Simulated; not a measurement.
# Ca₂Si: two normal modes frozen in, part 2 of 2

How does the energy of Ca₂Si (Fm-3m, No. 225; 3 atoms in the cell) change over two coordinates at once? A grid of runs gives the map.

DFT LDA, scalar-relativistic, plane waves, PAW. The steps go on from the part before.

### 9 Grid point (−0.082 Å, 0.000 Å)

input.yaml reads:

```yaml
crystal:
  lattice:
    - [0.0, 3.5017259204, 3.5017259204]
    - [3.5017259204, 0.0, 3.5017259204]
    - [3.5017259204, 3.5017259204, 0.0]
  atoms:
    - { symbol: Ca, position: [0.7616371186, 0.7383628814, 0.7383628814] }
    - { symbol: Ca, position: [0.2383628814, 0.2616371186, 0.2616371186] }
    - { symbol: Si, position: [0.0, 0.0, 0.0] }
basis:
  ecutwfc: 420
kpoints:
  mp_grid: { grid: [8, 8, 8] }
hamiltonian:
  xc: lda
  pseudopotentials: { kind: paw }
scf:
  occupations: { method: gaussian, width: 0.05 }
output:
  forces: true
  stress: true
  eigenvalues: true
```

Run with:

```
$ dft run input.yaml --threads 1 --pin off --max-ram 2048MiB --backend cpu --events-out ev --progress --plain --runs-dir out
```

Output, cut to the lines that bear on the results:

```text
Warning: RAYON_NUM_THREADS=1 ignored (pool sized by the plan → 1); use --threads N
[...]
Pseudopotentials: kind: paw
Pseudopotential: Ca, paw, valence charge 10, recommended cutoff 420 eV (normal), Ca.paw
Pseudopotential: Si, paw, valence charge 4, recommended cutoff 420 eV (normal), Si.paw
Functional definition: SPW92
[...]
Crystal: 3 atoms, lattice volume = 85.877 Å³
Basis set: ecut = 420 eV, 1687 PW (Γ)
[...]
  atom   3  Si     0.00000000     0.00000000     0.00000000
[...]
--- Stress (GPa, compression-positive) ---
        0.262097       0.000000      -0.000000
        0.000000       0.002708      -0.655853
       -0.000000      -0.655853       0.002708
  P = ⅓ Tr σ = 0.0892 GPa (0.892 kbar)
--- Band table (eV; the first three rows and the last of 95) ---
  k-point 0: bands = ["-34.6364", "-34.5714", "-15.9908", "-15.9752", "-15.9627", "-15.8012", "-15.7911", "-15.7886", "-1.2489", "4.8756", "4.9482", "5.0080", "7.1771", "7.1804", "7.3294", "10.1882"]
[...]
```

Run time: 12 s. Hardware: 1 thread of Arm Neoverse N1, shared host; peak memory 0.37 GiB.

On the map this point reads 37 meV.

### 10 Point (−0.082 Å, −0.082 Å)

input.yaml, as its differences from that of step 9:

```diff
@@ -6,4 +6,4 @@
   atoms:
-    - { symbol: Ca, position: [0.7616371186, 0.7383628814, 0.7383628814] }
-    - { symbol: Ca, position: [0.2383628814, 0.2616371186, 0.2616371186] }
+    - { symbol: Ca, position: [0.75, 0.75, 0.7267257627] }
+    - { symbol: Ca, position: [0.25, 0.25, 0.2732742373] }
     - { symbol: Si, position: [0.0, 0.0, 0.0] }
```

Run with:

```
$ dft run input.yaml --threads 1 --pin off --max-ram 2048MiB --backend cpu --events-out ev --progress --plain --runs-dir out
```

Output, cut to the lines that bear on the results:

```text
Warning: RAYON_NUM_THREADS=1 ignored (pool sized by the plan → 1); use --threads N
[...]
[... 4 set-up lines as earlier in the session ...]
[...]
Crystal: 3 atoms, lattice volume = 85.877 Å³
Basis set: ecut = 420 eV, 1687 PW (Γ)
[...]
  atom   3  Si     0.00000000     0.00000000     0.00000000
[...]
--- Stress (GPa, compression-positive) ---
        0.279172      -0.036098      -0.672131
       -0.036098       0.279172      -0.672131
       -0.672131      -0.672131       0.025315
  P = ⅓ Tr σ = 0.1946 GPa (1.946 kbar)
--- Band table (eV; the first three rows and the last of 150) ---
  k-point 0: bands = ["-34.6408", "-34.5730", "-15.9975", "-15.9857", "-15.9637", "-15.8059", "-15.7914", "-15.7899", "-1.2492", "4.8585", "4.9290", "5.0457", "7.1825", "7.1868", "7.3071", "10.1007"]
[...]
```

Run time: 18 s. Hardware: 1 thread of Arm Neoverse N1, shared host; peak memory 0.42 GiB.

Energy on the map's scale: 75 meV.

### 11 Grid point (−0.122 Å, 0.000 Å)

input.yaml, as its differences from that of step 10:

```diff
@@ -6,4 +6,4 @@
   atoms:
-    - { symbol: Ca, position: [0.75, 0.75, 0.7267257627] }
-    - { symbol: Ca, position: [0.25, 0.25, 0.2732742373] }
+    - { symbol: Ca, position: [0.7674485386, 0.7325514614, 0.7325514614] }
+    - { symbol: Ca, position: [0.2325514614, 0.2674485386, 0.2674485386] }
     - { symbol: Si, position: [0.0, 0.0, 0.0] }
@@ -22 +22,5 @@
   eigenvalues: true
+  write_density: true
+  write_potential: true
+  elf: true
+  volumetric_format: npy
```

Run with:

```
$ dft run input.yaml --threads 1 --pin off --max-ram 2048MiB --backend cpu --events-out ev --progress --plain --runs-dir out
```

Output, cut to the lines that bear on the results:

```text
Warning: RAYON_NUM_THREADS=1 ignored (pool sized by the plan → 1); use --threads N
[...]
[... 4 set-up lines as earlier in the session ...]
[...]
Crystal: 3 atoms, lattice volume = 85.877 Å³
Basis set: ecut = 420 eV, 1687 PW (Γ)
[...]
  atom   3  Si     0.00000000     0.00000000     0.00000000
[...]
--- Stress (GPa, compression-positive) ---
        0.603159       0.000000      -0.000000
        0.000000       0.026115      -0.991067
       -0.000000      -0.991067       0.026115
  P = ⅓ Tr σ = 0.2185 GPa (2.185 kbar)
--- Band table (eV; the first three rows and the last of 95) ---
  k-point 0: bands = ["-34.6426", "-34.5738", "-16.0176", "-15.9774", "-15.9585", "-15.8100", "-15.7949", "-15.7850", "-1.2493", "4.8407", "4.9537", "5.0382", "7.1817", "7.1893", "7.3022", "10.0649"]
[...]
```

It took 16 s on 1 thread of Arm Neoverse N1, shared host; peak memory 0.38 GiB.

The maps below are laid out on this run's own conventional cell (a, b, c = 4.952, 4.952, 7.003 Å).

Density in a lattice plane of the grid's cell (edges 4.95 and 7.00 Å, at 0.000 of the third edge), which holds Ca and Si.

Ten even steps from '0' (0.02 e/Å³) to '9' (6.82 e/Å³):
```
0000000000000000
0000000000000000
0000000111000000
0000001454100000
0000003797300000
0000003797300000
0000001343100000
0000000000000000
0000000000000000
0000000000000000
0000000000000000
0000000000000000
0000001343100000
0000003797300000
0000003797300000
0000001454100000
0000000111000000
0000000000000000
0000000000000000
0000000000000000
```
Columns run along the first of these edges and rows up along the second, over one cell in 16 and 20 even steps from the bottom left corner. Atoms in the plane (fractional): Ca at (0.50, 0.73), Ca at (0.50, 0.27), Si at (0.00, 0.00).

ELF in the same plane.

Ten even steps from ' ' (0.03) to '@' (0.86):
```
--==##@@@@##--      --##@@@@##==
##%%@@@@##--    ..    --##@@@@%%
@@@@@@%%--..--**##**--..--%%@@@@
@@@@%%++  --%%@@@@@@%%--  ++%%@@
%%%%**::  ++@@@@%%@@@@++  ::**%%
++++--    ++@@@@@@@@@@++    --++
::::..    --%%@@@@@@%%--    ..::
..          ::==++==::          
                                
                                
                                
..          ::==++==::          
::::..    --%%@@@@@@%%--    ..::
++++--    ++@@@@@@@@@@++    --++
%%%%**::  ++@@@@%%@@@@++  ::**%%
@@@@%%++  --%%@@@@@@%%--  ++%%@@
@@@@@@%%--..--**##**--..--%%@@@@
##%%@@@@##--    ..    --##@@@@%%
--==##@@@@##--      --##@@@@##==
++--**%%@@%%++::  ::++%%@@%%**--
```
Columns run along the first of these edges and rows up along the second, over one cell in 16 and 20 even steps from the bottom left corner. Atoms in the plane (fractional): Ca at (0.50, 0.73), Ca at (0.50, 0.27), Si at (0.00, 0.00).

Both are smooth fields of the valence electrons: close to the nuclei they are not physical.

The highest ELF values outside the cores: 0.84 in the shell around Si, 1.1 Å from Si.

Energy on the map's scale: 85 meV.

### 12 Grid point (−0.041 Å, 0.000 Å)

input.yaml, as its differences from that of step 11:

```diff
@@ -6,4 +6,4 @@
   atoms:
-    - { symbol: Ca, position: [0.7674485386, 0.7325514614, 0.7325514614] }
-    - { symbol: Ca, position: [0.2325514614, 0.2674485386, 0.2674485386] }
+    - { symbol: Ca, position: [0.7558256987, 0.7441743013, 0.7441743013] }
+    - { symbol: Ca, position: [0.2441743013, 0.2558256987, 0.2558256987] }
     - { symbol: Si, position: [0.0, 0.0, 0.0] }
```

Run with:

```
$ dft run input.yaml --threads 1 --pin off --max-ram 2048MiB --backend cpu --events-out ev --progress --plain --runs-dir out
```

Output, cut to the lines that bear on the results:

```text
[...]
SCF converged after 6 iterations
Free energy (F): -4155.320132 eV
[...]
E sigma→0 (E₀):  -4155.320132 eV
Fermi energy:    5.679084 eV
[...]
--- Forces (eV/Å), atoms counted from 1 ---
  atom   1  Ca     0.22975752    -0.00000000     0.00000000
  atom   2  Ca    -0.22975752     0.00000000    -0.00000000
  atom   3  Si     0.00000000     0.00000000     0.00000000
[...]
--- Stress (GPa, compression-positive) ---
        0.054161       0.000000      -0.000000
        0.000000      -0.011251      -0.326788
       -0.000000      -0.326788      -0.011251
  P = ⅓ Tr σ = 0.0106 GPa (0.106 kbar)
--- Band table (eV; the first three rows and the last of 95) ---
  k-point 0: bands = ["-34.6328", "-34.5700", "-15.9751", "-15.9727", "-15.9666", "-15.7950", "-15.7907", "-15.7900", "-1.2486", "4.9100", "4.9448", "4.9764", "7.1742", "7.1750", "7.3461", "10.3167"]
[...]
```

Run time: 16 s. Hardware: 1 thread of Arm Neoverse N1, shared host; peak memory 0.38 GiB.

Axes a, b and c in the maps are those of this run's conventional cell (a, b, c = 4.952, 4.952, 7.003 Å).

Density in a lattice plane of the grid's cell (edges 4.95 and 7.00 Å, at 0.000 of the third edge), which holds Ca and Si.

Values in e/Å³, 12 rows by 8 columns:
```
0.34 0.39 0.20 0.11 0.12 0.11 0.20 0.39
0.26 0.21 0.15 0.71 2.46 0.71 0.15 0.21
0.09 0.08 0.13 2.51 6.86 2.52 0.13 0.08
0.04 0.04 0.07 0.98 3.34 0.98 0.07 0.04
0.02 0.02 0.03 0.09 0.18 0.09 0.03 0.02
0.02 0.02 0.03 0.05 0.06 0.05 0.03 0.02
0.02 0.02 0.03 0.09 0.18 0.09 0.03 0.02
0.04 0.04 0.07 0.98 3.34 0.98 0.07 0.04
0.09 0.08 0.13 2.52 6.86 2.51 0.13 0.08
0.26 0.21 0.15 0.71 2.46 0.71 0.15 0.21
0.34 0.39 0.20 0.11 0.12 0.11 0.20 0.39
0.04 0.36 0.23 0.09 0.05 0.09 0.23 0.36
```
Columns run along the first of these edges and rows up along the second, over one cell in 8 and 12 even steps from the bottom left corner. Atoms in the plane (fractional): Ca at (0.50, 0.74), Ca at (0.50, 0.26), Si at (0.00, 0.00).

ELF in the same plane.

Ten even steps from '0' (0.03) to '9' (0.86):
```
3479962000269974
7899720121027998
9997314797413799
9984039999930489
8862059989950268
5530059999950035
2210027999720012
1000001343100000
0000000000000000
0000000000000000
0000000000000000
1000001343100000
2210027999720012
5530059999950035
8862059989950268
9984039999930489
9997314797413799
7899720121027998
3479962000269974
5369985101589963
```
Columns run along the first of these edges and rows up along the second, over one cell in 16 and 20 even steps from the bottom left corner. Atoms in the plane (fractional): Ca at (0.50, 0.74), Ca at (0.50, 0.26), Si at (0.00, 0.00).

Both are smooth fields of the valence electrons: close to the nuclei they are not physical.

Maxima of ELF outside the ion cores: 0.83 beside Si, off the lines to its neighbours, 1.1 Å from Si; 0.83 in the shell around Si, 1.1 Å from Si.

That is 9 meV from the zero.

### 13 The run at (−0.082 Å, −0.041 Å)

input.yaml reads:

```yaml
crystal:
  lattice:
    - [0.0, 3.5017259204, 3.5017259204]
    - [3.5017259204, 0.0, 3.5017259204]
    - [3.5017259204, 3.5017259204, 0.0]
  atoms:
    - { symbol: Ca, position: [0.75581142, 0.74418858, 0.7325371827] }
    - { symbol: Ca, position: [0.24418858, 0.25581142, 0.2674628173] }
    - { symbol: Si, position: [0.0, 0.0, 0.0] }
basis:
  ecutwfc: 420
kpoints:
  mp_grid: { grid: [8, 8, 8] }
hamiltonian:
  xc: lda
  pseudopotentials: { kind: paw }
scf:
  occupations: { method: gaussian, width: 0.05 }
output:
  forces: true
  stress: true
  eigenvalues: true
```

Run with:

```
$ dft run input.yaml --threads 1 --pin off --max-ram 2048MiB --backend cpu --events-out ev --progress --plain --runs-dir out
```

Output, cut to the lines that bear on the results:

```text
[...]
SCF converged after 6 iterations
Free energy (F): -4155.282725 eV
[...]
E sigma→0 (E₀):  -4155.282725 eV
Fermi energy:    5.691204 eV
[...]
--- Forces (eV/Å), atoms counted from 1 ---
  atom   1  Ca     0.46110361     0.22780852    -0.02475272
  atom   2  Ca    -0.46110361    -0.22780852     0.02475272
  atom   3  Si     0.00000000     0.00000000     0.00000000
[...]
--- Stress (GPa, compression-positive) ---
        0.266358      -0.018083      -0.334958
       -0.018083       0.072382      -0.659950
       -0.334958      -0.659950       0.008363
  P = ⅓ Tr σ = 0.1157 GPa (1.157 kbar)
--- Band table (eV; the first three rows and the last of 260) ---
  k-point 0: bands = ["-34.6374", "-34.5718", "-15.9915", "-15.9779", "-15.9638", "-15.8021", "-15.7913", "-15.7890", "-1.2489", "4.8718", "4.9398", "5.0205", "7.1787", "7.1818", "7.3238", "10.1645"]
[...]
```

Run time: 31 s. Hardware: 1 thread of Arm Neoverse N1, shared host; peak memory 0.53 GiB.

That is 47 meV from the zero.

### 14 The run at (−0.122 Å, −0.082 Å)

input.yaml, as its differences from that of step 13:

```diff
@@ -6,4 +6,4 @@
   atoms:
-    - { symbol: Ca, position: [0.75581142, 0.74418858, 0.7325371827] }
-    - { symbol: Ca, position: [0.24418858, 0.25581142, 0.2674628173] }
+    - { symbol: Ca, position: [0.75581142, 0.74418858, 0.7209143427] }
+    - { symbol: Ca, position: [0.24418858, 0.25581142, 0.2790856573] }
     - { symbol: Si, position: [0.0, 0.0, 0.0] }
@@ -22 +22,5 @@
   eigenvalues: true
+  write_density: true
+  write_potential: true
+  elf: true
+  volumetric_format: npy
```

Run with:

```
$ dft run input.yaml --threads 1 --pin off --max-ram 2048MiB --backend cpu --events-out ev --progress --plain --runs-dir out
```

Output, cut to the lines that bear on the results:

```text
[...]
SCF converged after 6 iterations
Free energy (F): -4155.207971 eV
[...]
E sigma→0 (E₀):  -4155.207971 eV
Fermi energy:    5.701527 eV
[...]
--- Forces (eV/Å), atoms counted from 1 ---
  atom   1  Ca     0.69467136     0.45332966    -0.07480851
  atom   2  Ca    -0.69467136    -0.45332966     0.07480851
  atom   3  Si     0.00000000     0.00000000     0.00000000
[...]
--- Stress (GPa, compression-positive) ---
        0.618386      -0.053981      -0.692190
       -0.053981       0.300759      -1.015344
       -0.692190      -1.015344       0.053685
  P = ⅓ Tr σ = 0.3243 GPa (3.243 kbar)
--- Band table (eV; the first three rows and the last of 260) ---
  k-point 0: bands = ["-34.6467", "-34.5752", "-16.0206", "-15.9887", "-15.9614", "-15.8133", "-15.7951", "-15.7871", "-1.2496", "4.8350", "4.9257", "5.0740", "7.1874", "7.1962", "7.2799", "10.0130"]
[...]
```

Run time: 43 s. Hardware: 1 thread of Arm Neoverse N1, shared host; peak memory 0.51 GiB.

On the map this point reads 122 meV.

### 15 Grid point (−0.122 Å, −0.122 Å)

input.yaml reads:

```yaml
crystal:
  lattice:
    - [0.0, 3.5017259204, 3.5017259204]
    - [3.5017259204, 0.0, 3.5017259204]
    - [3.5017259204, 3.5017259204, 0.0]
  atoms:
    - { symbol: Ca, position: [0.75, 0.75, 0.7151029227] }
    - { symbol: Ca, position: [0.25, 0.25, 0.2848970773] }
    - { symbol: Si, position: [0.0, 0.0, 0.0] }
basis:
  ecutwfc: 420
kpoints:
  mp_grid: { grid: [8, 8, 8] }
hamiltonian:
  xc: lda
  pseudopotentials: { kind: paw }
scf:
  occupations: { method: gaussian, width: 0.05 }
output:
  forces: true
  stress: true
  eigenvalues: true
```

Run with:

```
$ dft run input.yaml --threads 1 --pin off --max-ram 2048MiB --backend cpu --events-out ev --progress --plain --runs-dir out
```

Output, cut to the lines that bear on the results:

```text
[...]
SCF converged after 6 iterations
Free energy (F): -4155.161597 eV
[...]
E sigma→0 (E₀):  -4155.161597 eV
Fermi energy:    5.702713 eV
[...]
--- Forces (eV/Å), atoms counted from 1 ---
  atom   1  Ca     0.68738997     0.68738997    -0.11278742
  atom   2  Ca    -0.68738997    -0.68738997     0.11278742
  atom   3  Si    -0.00000000    -0.00000000     0.00000000
[...]
--- Stress (GPa, compression-positive) ---
        0.637767      -0.080660      -1.045273
       -0.080660       0.637767      -1.045273
       -1.045273      -1.045273       0.088199
  P = ⅓ Tr σ = 0.4546 GPa (4.546 kbar)
--- Band table (eV; the first three rows and the last of 150) ---
  k-point 0: bands = ["-34.6523", "-34.5772", "-16.0325", "-16.0000", "-15.9607", "-15.8192", "-15.7966", "-15.7875", "-1.2500", "4.8236", "4.9105", "5.1028", "7.1926", "7.2062", "7.2528", "9.9518"]
[...]
```

Wall time 19 s (1 thread of Arm Neoverse N1, shared host); peak memory 0.42 GiB.

That is 168 meV from the zero.

### 16 Point (−0.122 Å, −0.041 Å)

input.yaml, as its differences from that of step 15:

```diff
@@ -6,4 +6,4 @@
   atoms:
-    - { symbol: Ca, position: [0.75, 0.75, 0.7151029227] }
-    - { symbol: Ca, position: [0.25, 0.25, 0.2848970773] }
+    - { symbol: Ca, position: [0.76162284, 0.73837716, 0.7267257627] }
+    - { symbol: Ca, position: [0.23837716, 0.26162284, 0.2732742373] }
     - { symbol: Si, position: [0.0, 0.0, 0.0] }
```

Run with:

```
$ dft run input.yaml --threads 1 --pin off --max-ram 2048MiB --backend cpu --events-out ev --progress --plain --runs-dir out
```

Output, cut to the lines that bear on the results:

```text
Warning: RAYON_NUM_THREADS=1 ignored (pool sized by the plan → 1); use --threads N
[...]
[... 4 set-up lines as earlier in the session ...]
[...]
Crystal: 3 atoms, lattice volume = 85.877 Å³
Basis set: ecut = 420 eV, 1687 PW (Γ)
[...]
  atom   3  Si     0.00000000     0.00000000     0.00000000
[...]
--- Stress (GPa, compression-positive) ---
        0.606950      -0.027074      -0.345034
       -0.027074       0.095330      -0.997173
       -0.345034      -0.997173       0.033018
  P = ⅓ Tr σ = 0.2451 GPa (2.451 kbar)
--- Band table (eV; the first three rows and the last of 260) ---
  k-point 0: bands = ["-34.6436", "-34.5741", "-16.0180", "-15.9798", "-15.9599", "-15.8107", "-15.7950", "-15.7856", "-1.2494", "4.8395", "4.9442", "5.0494", "7.1833", "7.1909", "7.2966", "10.0518"]
[...]
```

Run time: 32 s. Hardware: 1 thread of Arm Neoverse N1, shared host; peak memory 0.52 GiB.

On the map this point reads 94 meV.

### 17 The map

15 points were computed, 66 more follow by symmetry. Energies in meV, from the relaxed high-symmetry cell:

```tsv
amplitude of mode 5 (195 cm⁻¹), largest displacement (Å) ↓, amplitude of mode 4 (195 cm⁻¹), largest displacement (Å) →	−0.163	−0.122	−0.082	−0.041	0.000	0.041	0.082	0.122	0.163
0.163	299	234	188	161	152	161	188	234	299
0.122	234	168	122	94	85	94	122	168	234
0.082	188	122	75	47	37	47	75	122	188
0.041	161	94	47	19	9	19	47	94	161
0.000	152	85	37	9	0	9	37	85	152
−0.041	161	94	47	19	9	19	47	94	161
−0.082	188	122	75	47	37	47	75	122	188
−0.122	234	168	122	94	85	94	122	168	234
−0.163	299	234	188	161	152	161	188	234	299
```

The largest force on an atom (eV/Å) at each point:

```tsv
amplitude of mode 5 (195 cm⁻¹), largest displacement (Å) ↓, amplitude of mode 4 (195 cm⁻¹), largest displacement (Å) →	−0.163	−0.122	−0.082	−0.041	0.000	0.041	0.082	0.122	0.163
0.163	1.31	1.16	1.05	0.97	0.95	0.97	1.05	1.16	1.31
0.122	1.16	0.98	0.83	0.73	0.70	0.73	0.83	0.98	1.16
0.082	1.05	0.83	0.65	0.52	0.46	0.52	0.65	0.83	1.05
0.041	0.97	0.73	0.52	0.32	0.23	0.32	0.52	0.73	0.97
0.000	0.95	0.70	0.46	0.23	0.00	0.23	0.46	0.70	0.95
−0.041	0.97	0.73	0.52	0.32	0.23	0.32	0.52	0.73	0.97
−0.082	1.05	0.83	0.65	0.52	0.46	0.52	0.65	0.83	1.05
−0.122	1.16	0.98	0.83	0.73	0.70	0.73	0.83	0.98	1.16
−0.163	1.31	1.16	1.05	0.97	0.95	0.97	1.05	1.16	1.31
```

### 18 Summary of results

What follows sums up all 2 parts. Changes of volume or cell count from the first structure of part 1.

| quantity | value |
| --- | --- |
| relaxed cell (conventional) | a = 7.003 Å, b = 7.003 Å, c = 7.003 Å, α = 90.00°, β = 90.00°, γ = 90.00° |
| space group (0.01 Å) | Fm-3m (No. 225) |
| volume | 28.63 Å³/atom |
| formation energy (elements from runs with the same settings, not shown) | -0.49 eV/atom |
| lowest point | (0.000 Å, 0.000 Å), 0 meV |
| highest computed point | (−0.163 Å, −0.163 Å), 299 meV above the lowest |
| modes | 9 from 0 to 228 cm⁻¹ |
| largest force on an atom (eV/Å) | 0.00 at (0.000 Å, 0.000 Å) to 1.31 at (−0.163 Å, −0.163 Å); 0.00 at the lowest point |
| time for all points | 6 min on 1 thread, shared host |
| step 4, run with occupations.method fixed, width left out (against step 3) | converged, 6 SCF cycles |

The relaxed volume is 6.8 % smaller than at the start. The cell is stable against its own zone-centre modes, which says nothing of other wave vectors. The lowest computed point is at (0.000 Å, 0.000 Å), which is the relaxed high-symmetry cell itself. No other kind of well shows on this grid. The highest computed point, (−0.163 Å, −0.163 Å), lies 299 meV above the lowest. Round the minimum the two coordinates are nearly uncoupled. With the other coordinates free, the energies away from the reference would be the same or lower.
